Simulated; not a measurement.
# RuCO (singlet): PBE, r2SCAN, PBE0, B3LYP, r2SCANh, wB97M-V, B2PLYP, RKS PBE0, RPA-PBE over displaced geometries, def2-SVP, part 2 of 3


**11. B3LYP, charge 0, singlet**

in.yaml

```yaml
crystal:
  periodic: [false, false, false]
  atoms:
    - {symbol: Ru, position_ang: [0.000000, 0.000000, 1.561133]}
    - {symbol: C, position_ang: [0.000000, 0.000000, -0.198467]}
    - {symbol: O, position_ang: [0.000000, 0.000000, -1.362667]}
basis:
  gaussian: {orbitals: def2-SVP}
magnetization: {spin_polarized: true, initial_magnetization: 0}
hamiltonian: {xc: {name: B3LYP}}
```

Launch:

```
$ dft run in.yaml --threads 1 --pin off --events-out ev --progress --plain --max-ram 2393MiB
```

The log of the run, shortened:

```text
Functional definition: B3LYP
  name "B3LYP"
  cite "Stephens, Devlin, Chabalowski & Frisch, J. Phys. Chem. 98, 11623 (1994) doi:10.1021/j100096a001"
  cite "Becke, Phys. Rev. A 38, 3098 (1988) doi:10.1103/PhysRevA.38.3098"
  cite "Lee, Yang & Parr, Phys. Rev. B 37, 785 (1988) doi:10.1103/PhysRevB.37.785"
  cite "Vosko, Wilk & Nusair, Can. J. Phys. 58, 1200 (1980) doi:10.1139/p80-159"
[...]
604 factors; integrals over basis functions are off by at most 1.3e-3 eV
[...]
mean field -5662.80761225 eV, -208.1043413615 hartree, gradient 5.1e-6 eV, S^2 1.000812; 13 other end points of the search recorded, 0 dependent functions left out
reference -5662.80780503 eV, -208.1043484457 hartree; 15, 15 occupied and 44, 44 virtual orbitals, 604 factors
Total energy: -5662.80780503 eV, -208.1043484457 hartree
```

Run time: 11 s. Hardware: 1 thread of Intel Xeon 6975P-C, shared host.

From the report: ⟨S²⟩ of the determinant 1.001 (pure singlet: 0.00). The determinant of B3LYP (⟨S²⟩ 1.00) is far from a pure spin state, so its energy mixes those of several spin states; that is harmless only where they are near-degenerate.

**12. B3LYP, displaced geometry v1**

in.yaml

```yaml
crystal:
  periodic: [false, false, false]
  atoms:
    - {symbol: Ru, position_ang: [-0.015433, -0.009008, 1.582773]}
    - {symbol: C, position_ang: [-0.016266, -0.025151, -0.187980]}
    - {symbol: O, position_ang: [0.031698, 0.034159, -1.394793]}
basis:
  gaussian: {orbitals: def2-SVP}
magnetization: {spin_polarized: true, initial_magnetization: 0}
hamiltonian: {xc: {name: B3LYP}}
```

Same command.

The log of the run, shortened:

```text
Functional definition: B3LYP
  name "B3LYP"
  cite "Stephens, Devlin, Chabalowski & Frisch, J. Phys. Chem. 98, 11623 (1994) doi:10.1021/j100096a001"
  cite "Becke, Phys. Rev. A 38, 3098 (1988) doi:10.1103/PhysRevA.38.3098"
  cite "Lee, Yang & Parr, Phys. Rev. B 37, 785 (1988) doi:10.1103/PhysRevB.37.785"
  cite "Vosko, Wilk & Nusair, Can. J. Phys. 58, 1200 (1980) doi:10.1139/p80-159"
[...]
604 factors; integrals over basis functions are off by at most 1.3e-3 eV
[...]
mean field -5662.72131772 eV, -208.1011700957 hartree, gradient 3.5e-6 eV, S^2 1.001058; 12 other end points of the search recorded, 0 dependent functions left out
reference -5662.72151159 eV, -208.1011772203 hartree; 15, 15 occupied and 44, 44 virtual orbitals, 604 factors
Total energy: -5662.72151159 eV, -208.1011772203 hartree
```

Wall time 21 s (1 thread of Intel Xeon 6975P-C, shared host).

From the report: ⟨S²⟩ of the determinant 1.001 (pure singlet: 0.00). The determinant of B3LYP (⟨S²⟩ 1.00) is far from a pure spin state, so its energy mixes those of several spin states; that is harmless only where they are near-degenerate.

From charge 0, singlet: +86.3 meV.

**13. B3LYP, displaced geometry v2**

in.yaml

```yaml
crystal:
  periodic: [false, false, false]
  atoms:
    - {symbol: Ru, position_ang: [0.084376, 0.005225, 1.556131]}
    - {symbol: C, position_ang: [-0.080498, 0.013599, -0.191875]}
    - {symbol: O, position_ang: [-0.003878, -0.018825, -1.364256]}
basis:
  gaussian: {orbitals: def2-SVP}
magnetization: {spin_polarized: true, initial_magnetization: 0}
hamiltonian: {xc: {name: B3LYP}}
```

The command is unchanged.

The log of the run, shortened:

```text
Functional definition: B3LYP
  name "B3LYP"
  cite "Stephens, Devlin, Chabalowski & Frisch, J. Phys. Chem. 98, 11623 (1994) doi:10.1021/j100096a001"
  cite "Becke, Phys. Rev. A 38, 3098 (1988) doi:10.1103/PhysRevA.38.3098"
  cite "Lee, Yang & Parr, Phys. Rev. B 37, 785 (1988) doi:10.1103/PhysRevB.37.785"
  cite "Vosko, Wilk & Nusair, Can. J. Phys. 58, 1200 (1980) doi:10.1139/p80-159"
[...]
604 factors; integrals over basis functions are off by at most 1.2e-3 eV
[...]
mean field -5662.76377134 eV, -208.1027302378 hartree, gradient 4.7e-6 eV, S^2 1.000936; 21 other end points of the search recorded, 0 dependent functions left out
reference -5662.76396454 eV, -208.1027373377 hartree; 15, 15 occupied and 44, 44 virtual orbitals, 604 factors
Total energy: -5662.76396454 eV, -208.1027373377 hartree
```

Run time: 35 s. Hardware: 1 thread of Intel Xeon 6975P-C, shared host.

From the report: ⟨S²⟩ of the determinant 1.001 (pure singlet: 0.00). The determinant of B3LYP (⟨S²⟩ 1.00) is far from a pure spin state, so its energy mixes those of several spin states; that is harmless only where they are near-degenerate.

From charge 0, singlet: +43.8 meV.

**14. r2SCANh, charge 0, singlet**

in.yaml

```yaml
crystal:
  periodic: [false, false, false]
  atoms:
    - {symbol: Ru, position_ang: [0.000000, 0.000000, 1.561133]}
    - {symbol: C, position_ang: [0.000000, 0.000000, -0.198467]}
    - {symbol: O, position_ang: [0.000000, 0.000000, -1.362667]}
basis:
  gaussian: {orbitals: def2-SVP}
magnetization: {spin_polarized: true, initial_magnetization: 0}
hamiltonian: {xc: {name: r2SCANh}}
```

The command is unchanged.

The log of the run, shortened:

```text
Functional definition: r2SCANh
  name "r2SCANh"
  cite "Bursch, Neugebauer, Ehlert & Grimme, J. Chem. Phys. 156, 134105 (2022) doi:10.1063/5.0086040"
  cite "Furness, Kaplan, Ning, Perdew & Sun, J. Phys. Chem. Lett. 11, 8208 (2020) doi:10.1021/acs.jpclett.0c02405"
  cite "Furness, Kaplan, Ning, Perdew & Sun, J. Phys. Chem. Lett. 11, 9248 (2020) doi:10.1021/acs.jpclett.0c03077"
  parent r2scan
[...]
604 factors; integrals over basis functions are off by at most 1.3e-3 eV
[...]
mean field -5660.58865861 eV, -208.0227963190 hartree, gradient 1.2e-5 eV, S^2 1.002091; 13 other end points of the search recorded, 0 dependent functions left out
reference -5660.58867704 eV, -208.0227969965 hartree; 15, 15 occupied and 44, 44 virtual orbitals, 604 factors
Total energy: -5660.58867704 eV, -208.0227969965 hartree
```

Wall time 25 s (1 thread of Intel Xeon 6975P-C, shared host).

From the report: ⟨S²⟩ of the determinant 1.002 (pure singlet: 0.00). The determinant of r2SCANh (⟨S²⟩ 1.00) is far from a pure spin state, so its energy mixes those of several spin states; that is harmless only where they are near-degenerate.

**15. r2SCANh, displaced geometry v2**

in.yaml

```yaml
crystal:
  periodic: [false, false, false]
  atoms:
    - {symbol: Ru, position_ang: [0.084376, 0.005225, 1.556131]}
    - {symbol: C, position_ang: [-0.080498, 0.013599, -0.191875]}
    - {symbol: O, position_ang: [-0.003878, -0.018825, -1.364256]}
basis:
  gaussian: {orbitals: def2-SVP}
magnetization: {spin_polarized: true, initial_magnetization: 0}
hamiltonian: {xc: {name: r2SCANh}}
```

Launched as before.

The log of the run, shortened:

```text
Functional definition: r2SCANh
  name "r2SCANh"
  cite "Bursch, Neugebauer, Ehlert & Grimme, J. Chem. Phys. 156, 134105 (2022) doi:10.1063/5.0086040"
  cite "Furness, Kaplan, Ning, Perdew & Sun, J. Phys. Chem. Lett. 11, 8208 (2020) doi:10.1021/acs.jpclett.0c02405"
  cite "Furness, Kaplan, Ning, Perdew & Sun, J. Phys. Chem. Lett. 11, 9248 (2020) doi:10.1021/acs.jpclett.0c03077"
  parent r2scan
[...]
604 factors; integrals over basis functions are off by at most 1.2e-3 eV
[...]
mean field -5660.54519596 eV, -208.0211990963 hartree, gradient 2.6e-6 eV, S^2 1.002228; 5 other end points of the search recorded, 0 dependent functions left out
reference -5660.54521446 eV, -208.0211997760 hartree; 15, 15 occupied and 44, 44 virtual orbitals, 604 factors
Total energy: -5660.54521446 eV, -208.0211997760 hartree
```

Run time: 20 s. Hardware: 1 thread of Intel Xeon 6975P-C, shared host.

From the report: ⟨S²⟩ of the determinant 1.002 (pure singlet: 0.00). The determinant of r2SCANh (⟨S²⟩ 1.00) is far from a pure spin state, so its energy mixes those of several spin states; that is harmless only where they are near-degenerate.

From charge 0, singlet: +43.5 meV.

**16. wB97M-V, charge 0, singlet**

in.yaml

```yaml
crystal:
  periodic: [false, false, false]
  atoms:
    - {symbol: Ru, position_ang: [0.000000, 0.000000, 1.561133]}
    - {symbol: C, position_ang: [0.000000, 0.000000, -0.198467]}
    - {symbol: O, position_ang: [0.000000, 0.000000, -1.362667]}
basis:
  gaussian: {orbitals: def2-SVP}
magnetization: {spin_polarized: true, initial_magnetization: 0}
hamiltonian: {xc: {name: wB97M-V}}
output: {forces: true, orbitals: {seedname: orbitals}}
```

Launched as before.

The log of the run:

```text
Functional definition: wB97M-V
  name "wB97M-V"
  cite "Mardirossian & Head-Gordon, J. Chem. Phys. 144, 214110 (2016) doi:10.1063/1.4952647"
  cite "Becke, J. Chem. Phys. 107, 8554 (1997) doi:10.1063/1.475007"
  cite "Vydrov & Van Voorhis, J. Chem. Phys. 133, 244103 (2010) doi:10.1063/1.3521275"
  # Of w^i u^j: cxij and so on, Table III.
  parameter omega = 0.3/bohr
  parameter cx = 0.15
  parameter cx01 = 1.007
  parameter cx10 = 0.259
  parameter css00 = 0.443
  parameter css04 = -1.437
  parameter css10 = -4.535
  parameter css20 = -3.390
  parameter css43 = 4.278
  parameter cos00 = 1.000
  parameter cos10 = 1.358
  parameter cos20 = 2.924
  parameter cos21 = -8.812
  parameter cos60 = -1.390
  parameter cos61 = 9.142
  parameter b = 6.0
  parameter c = 0.01
  gx(w, u) = 1 - cx + cx01*u + cx10*w
  gss(w, u) = css00 + css04*u^4 + css10*w + css20*w^2 + css43*w^4*u^3
  gos(w, u) = cos00 + cos10*w + (cos20 + cos21*u)*w^2 + (cos60 + cos61*u)*w^6
  exchange = spin_sum(e_x_unif_sr(omega)*gx(b97_w, b97_u_x)) + cx*exact_x_sr(omega) + exact_x_lr(omega)
  correlation = spin_sum(e_c_pw_mod_same_spin*gss(b97_w, b97_u_same))
      + integral(e_c_pw_mod_opposite_spin*gos(b97_w_opposite, b97_u_opposite)) + vv10(b, c)
604 factors; integrals over basis functions are off by at most 1.3e-3 eV
132 factors; integrals over basis functions are off by at most 2.0e-5 eV
mean field evaluation 1: about -5652.6852 eV, gradient 3.3e1 eV
mean field evaluation 2: about -5647.6203 eV, gradient 5.1e1 eV
mean field evaluation 4: about -5657.5033 eV, gradient 2.4e0 eV
mean field evaluation 8: about -5657.6108 eV, gradient 1.3e-1 eV
mean field evaluation 16: about -5657.6110 eV, gradient 3.2e-3 eV
mean field evaluation 32: about -5658.4142 eV, gradient 6.2e-3 eV
mean field evaluation 64: about -5658.3990 eV, gradient 9.9e-1 eV
mean field -5658.41455504 eV, -207.9428994865 hartree, gradient 9.6e-7 eV, S^2 1.000242; 7 other end points of the search recorded, 0 dependent functions left out
the calculation of the forces begins
reference -5658.41460064 eV, -207.9429011622 hartree; 15, 15 occupied and 44, 44 virtual orbitals, 604 factors
Total energy: -5658.41460064 eV, -207.9429011622 hartree
Atom 0 at     0.000000     0.000000     1.561133 Å, force    -0.000000    -0.000000     1.474051 eV/Å
Atom 1 at     0.000000     0.000000    -0.198467 Å, force     0.000000    -0.000000    -2.113002 eV/Å
Atom 2 at     0.000000     0.000000    -1.362667 Å, force     0.000000     0.000000     0.638952 eV/Å
Dipole moment:    -0.000000     0.000000     0.799466 e Å
```

Wall time 20 s (1 thread of Intel Xeon 6975P-C, shared host); peak memory 0.28 GiB.

From the report: ⟨S²⟩ of the determinant 1.000 (pure singlet: 0.00). The determinant of wB97M-V (⟨S²⟩ 1.00) is far from a pure spin state, so its energy mixes those of several spin states; that is harmless only where they are near-degenerate.

**17. wB97M-V, displaced geometry v1**

in.yaml

```yaml
crystal:
  periodic: [false, false, false]
  atoms:
    - {symbol: Ru, position_ang: [-0.015433, -0.009008, 1.582773]}
    - {symbol: C, position_ang: [-0.016266, -0.025151, -0.187980]}
    - {symbol: O, position_ang: [0.031698, 0.034159, -1.394793]}
basis:
  gaussian: {orbitals: def2-SVP}
magnetization: {spin_polarized: true, initial_magnetization: 0}
hamiltonian: {xc: {name: wB97M-V}}
output: {orbitals: {seedname: orbitals}}
```

Same command.

The log of the run, shortened:

```text
Functional definition: wB97M-V
  name "wB97M-V"
  cite "Mardirossian & Head-Gordon, J. Chem. Phys. 144, 214110 (2016) doi:10.1063/1.4952647"
  cite "Becke, J. Chem. Phys. 107, 8554 (1997) doi:10.1063/1.475007"
  cite "Vydrov & Van Voorhis, J. Chem. Phys. 133, 244103 (2010) doi:10.1063/1.3521275"
  # Of w^i u^j: cxij and so on, Table III.
[...]
  gx(w, u) = 1 - cx + cx01*u + cx10*w
[...]
604 factors; integrals over basis functions are off by at most 1.3e-3 eV
132 factors; integrals over basis functions are off by at most 2.0e-5 eV
[...]
mean field -5658.29574876 eV, -207.9385334364 hartree, gradient 4.6e-6 eV, S^2 1.000874; 10 other end points of the search recorded, 0 dependent functions left out
reference -5658.29579455 eV, -207.9385351191 hartree; 15, 15 occupied and 44, 44 virtual orbitals, 604 factors
Total energy: -5658.29579455 eV, -207.9385351191 hartree
```

Wall time 86 s (1 thread of Intel Xeon 6975P-C, shared host); peak memory 0.29 GiB.

From the report: ⟨S²⟩ of the determinant 1.001 (pure singlet: 0.00). The determinant of wB97M-V (⟨S²⟩ 1.00) is far from a pure spin state, so its energy mixes those of several spin states; that is harmless only where they are near-degenerate.

From charge 0, singlet: +118.8 meV.

**18. wB97M-V, displaced geometry v2**

in.yaml

```yaml
crystal:
  periodic: [false, false, false]
  atoms:
    - {symbol: Ru, position_ang: [0.084376, 0.005225, 1.556131]}
    - {symbol: C, position_ang: [-0.080498, 0.013599, -0.191875]}
    - {symbol: O, position_ang: [-0.003878, -0.018825, -1.364256]}
basis:
  gaussian: {orbitals: def2-SVP}
magnetization: {spin_polarized: true, initial_magnetization: 0}
hamiltonian: {xc: {name: wB97M-V}}
output: {forces: true, orbitals: {seedname: orbitals}}
```

Same command.

The log of the run:

```text
Functional definition: wB97M-V
  name "wB97M-V"
  cite "Mardirossian & Head-Gordon, J. Chem. Phys. 144, 214110 (2016) doi:10.1063/1.4952647"
  cite "Becke, J. Chem. Phys. 107, 8554 (1997) doi:10.1063/1.475007"
  cite "Vydrov & Van Voorhis, J. Chem. Phys. 133, 244103 (2010) doi:10.1063/1.3521275"
  # Of w^i u^j: cxij and so on, Table III.
  parameter omega = 0.3/bohr
  parameter cx = 0.15
  parameter cx01 = 1.007
  parameter cx10 = 0.259
  parameter css00 = 0.443
  parameter css04 = -1.437
  parameter css10 = -4.535
  parameter css20 = -3.390
  parameter css43 = 4.278
  parameter cos00 = 1.000
  parameter cos10 = 1.358
  parameter cos20 = 2.924
  parameter cos21 = -8.812
  parameter cos60 = -1.390
  parameter cos61 = 9.142
  parameter b = 6.0
  parameter c = 0.01
  gx(w, u) = 1 - cx + cx01*u + cx10*w
  gss(w, u) = css00 + css04*u^4 + css10*w + css20*w^2 + css43*w^4*u^3
  gos(w, u) = cos00 + cos10*w + (cos20 + cos21*u)*w^2 + (cos60 + cos61*u)*w^6
  exchange = spin_sum(e_x_unif_sr(omega)*gx(b97_w, b97_u_x)) + cx*exact_x_sr(omega) + exact_x_lr(omega)
  correlation = spin_sum(e_c_pw_mod_same_spin*gss(b97_w, b97_u_same))
      + integral(e_c_pw_mod_opposite_spin*gos(b97_w_opposite, b97_u_opposite)) + vv10(b, c)
604 factors; integrals over basis functions are off by at most 1.2e-3 eV
132 factors; integrals over basis functions are off by at most 2.0e-5 eV
mean field evaluation 1: about -5652.6511 eV, gradient 3.3e1 eV
mean field evaluation 2: about -5647.5896 eV, gradient 5.1e1 eV
mean field evaluation 4: about -5657.4604 eV, gradient 2.5e0 eV
mean field evaluation 8: about -5657.5676 eV, gradient 1.3e-1 eV
mean field evaluation 16: about -5657.5680 eV, gradient 5.7e-3 eV
mean field evaluation 32: about -5657.6994 eV, gradient 1.0e0 eV
mean field evaluation 64: about -5658.3639 eV, gradient 4.6e-6 eV
mean field evaluation 96: about -5658.2817 eV, gradient 1.9e0 eV
mean field -5658.36387234 eV, -207.9410369316 hartree, gradient 2.0e-6 eV, S^2 1.000478; 10 other end points of the search recorded, 0 dependent functions left out
the calculation of the forces begins
reference -5658.36391810 eV, -207.9410386133 hartree; 15, 15 occupied and 44, 44 virtual orbitals, 604 factors
Total energy: -5658.36391810 eV, -207.9410386133 hartree
Atom 0 at     0.084376     0.005225     1.556131 Å, force    -0.071413     0.036951     1.560857 eV/Å
Atom 1 at    -0.080498     0.013599    -0.191875 Å, force     0.505741    -0.149043    -3.218703 eV/Å
Atom 2 at    -0.003878    -0.018825    -1.364256 Å, force    -0.434329     0.112092     1.657846 eV/Å
Dipole moment:     0.071340    -0.002717     0.817767 e Å
```

Wall time 90 s (1 thread of Intel Xeon 6975P-C, shared host); peak memory 0.29 GiB.

From the report: ⟨S²⟩ of the determinant 1.000 (pure singlet: 0.00). The determinant of wB97M-V (⟨S²⟩ 1.00) is far from a pure spin state, so its energy mixes those of several spin states; that is harmless only where they are near-degenerate.

From charge 0, singlet: +50.7 meV.

**19. B2PLYP, charge 0, singlet**

in.yaml

```yaml
crystal:
  periodic: [false, false, false]
  atoms:
    - {symbol: Ru, position_ang: [0.000000, 0.000000, 1.561133]}
    - {symbol: C, position_ang: [0.000000, 0.000000, -0.198467]}
    - {symbol: O, position_ang: [0.000000, 0.000000, -1.362667]}
basis:
  gaussian: {orbitals: def2-SVP}
magnetization: {spin_polarized: true, initial_magnetization: 0}
hamiltonian: {xc: {name: B2PLYP}}
correlation: {electrons: outside_noble_gas}
```

Same command.

The log of the run, shortened:

```text
Functional definition: B2PLYP
  name "B2PLYP"
  cite "Grimme, J. Chem. Phys. 124, 034108 (2006) doi:10.1063/1.2148954"
  cite "Becke, Phys. Rev. A 38, 3098 (1988) doi:10.1103/PhysRevA.38.3098"
  cite "Lee, Yang & Parr, Phys. Rev. B 37, 785 (1988) doi:10.1103/PhysRevB.37.785"
[...]
604 factors; integrals over basis functions are off by at most 1.3e-3 eV
[...]
mean field -5648.69440380 eV, -207.5856905171 hartree, gradient 1.8e-6 eV, S^2 1.002270; 10 other end points of the search recorded, 0 dependent functions left out
6 core orbitals not correlated: weight in the atoms' cores, before any rotation towards them, 0.998 or more for the frozen orbitals, at most 0.001 for the correlated occupied ones
reference -5648.69452634 eV, -207.5856950204 hartree; 9, 9 occupied and 44, 44 virtual orbitals, 604 factors
second order -18.02896509 eV of doubles, -0.00000000 eV of singles
Total energy: -5653.56234692 eV, -207.7645841270 hartree
```

Wall time 8 s (1 thread of Intel Xeon 6975P-C, shared host).

From the report: ⟨S²⟩ of the determinant 1.002 (pure singlet: 0.00). The determinant of B2PLYP (⟨S²⟩ 1.00) is far from a pure spin state, so its energy mixes those of several spin states; that is harmless only where they are near-degenerate.

**20. B2PLYP, displaced geometry v1**

in.yaml

```yaml
crystal:
  periodic: [false, false, false]
  atoms:
    - {symbol: Ru, position_ang: [-0.015433, -0.009008, 1.582773]}
    - {symbol: C, position_ang: [-0.016266, -0.025151, -0.187980]}
    - {symbol: O, position_ang: [0.031698, 0.034159, -1.394793]}
basis:
  gaussian: {orbitals: def2-SVP}
magnetization: {spin_polarized: true, initial_magnetization: 0}
hamiltonian: {xc: {name: B2PLYP}}
correlation: {electrons: outside_noble_gas}
```

Same command.

The log of the run, shortened:

```text
Functional definition: B2PLYP
  name "B2PLYP"
  cite "Grimme, J. Chem. Phys. 124, 034108 (2006) doi:10.1063/1.2148954"
  cite "Becke, Phys. Rev. A 38, 3098 (1988) doi:10.1103/PhysRevA.38.3098"
  cite "Lee, Yang & Parr, Phys. Rev. B 37, 785 (1988) doi:10.1103/PhysRevB.37.785"
[...]
604 factors; integrals over basis functions are off by at most 1.3e-3 eV
[...]
mean field -5648.53077063 eV, -207.5796771090 hartree, gradient 2.0e-6 eV, S^2 1.003353; 10 other end points of the search recorded, 0 dependent functions left out
6 core orbitals not correlated: weight in the atoms' cores, before any rotation towards them, 0.998 or more for the frozen orbitals, at most 0.001 for the correlated occupied ones
reference -5648.53089380 eV, -207.5796816355 hartree; 9, 9 occupied and 44, 44 virtual orbitals, 604 factors
second order -18.42008079 eV of doubles, -0.00000000 eV of singles
Total energy: -5653.50431562 eV, -207.7624515160 hartree
```

It took 23 s on 1 thread of Intel Xeon 6975P-C, shared host.

From the report: ⟨S²⟩ of the determinant 1.003 (pure singlet: 0.00). The determinant of B2PLYP (⟨S²⟩ 1.00) is far from a pure spin state, so its energy mixes those of several spin states; that is harmless only where they are near-degenerate.

From charge 0, singlet: +58.0 meV.

**21. B2PLYP, displaced geometry v2**

in.yaml

```yaml
crystal:
  periodic: [false, false, false]
  atoms:
    - {symbol: Ru, position_ang: [0.084376, 0.005225, 1.556131]}
    - {symbol: C, position_ang: [-0.080498, 0.013599, -0.191875]}
    - {symbol: O, position_ang: [-0.003878, -0.018825, -1.364256]}
basis:
  gaussian: {orbitals: def2-SVP}
magnetization: {spin_polarized: true, initial_magnetization: 0}
hamiltonian: {xc: {name: B2PLYP}}
correlation: {electrons: outside_noble_gas}
```

Same command.

The log of the run, shortened:

```text
Functional definition: B2PLYP
  name "B2PLYP"
  cite "Grimme, J. Chem. Phys. 124, 034108 (2006) doi:10.1063/1.2148954"
  cite "Becke, Phys. Rev. A 38, 3098 (1988) doi:10.1103/PhysRevA.38.3098"
  cite "Lee, Yang & Parr, Phys. Rev. B 37, 785 (1988) doi:10.1103/PhysRevB.37.785"
[...]
604 factors; integrals over basis functions are off by at most 1.2e-3 eV
[...]
mean field -5648.62927826 eV, -207.5832971975 hartree, gradient 2.0e-10 eV, S^2 1.002606; 17 other end points of the search recorded, 0 dependent functions left out
6 core orbitals not correlated: weight in the atoms' cores, before any rotation towards them, 0.998 or more for the frozen orbitals, at most 0.001 for the correlated occupied ones
reference -5648.62940101 eV, -207.5833017087 hartree; 9, 9 occupied and 44, 44 virtual orbitals, 604 factors
second order -18.13451013 eV of doubles, -0.00000000 eV of singles
Total energy: -5653.52571875 eV, -207.7632380666 hartree
```

It took 46 s on 1 thread of Intel Xeon 6975P-C, shared host.

From the report: ⟨S²⟩ of the determinant 1.003 (pure singlet: 0.00). The determinant of B2PLYP (⟨S²⟩ 1.00) is far from a pure spin state, so its energy mixes those of several spin states; that is harmless only where they are near-degenerate.

From charge 0, singlet: +36.6 meV.

[end of part 2 of 3]
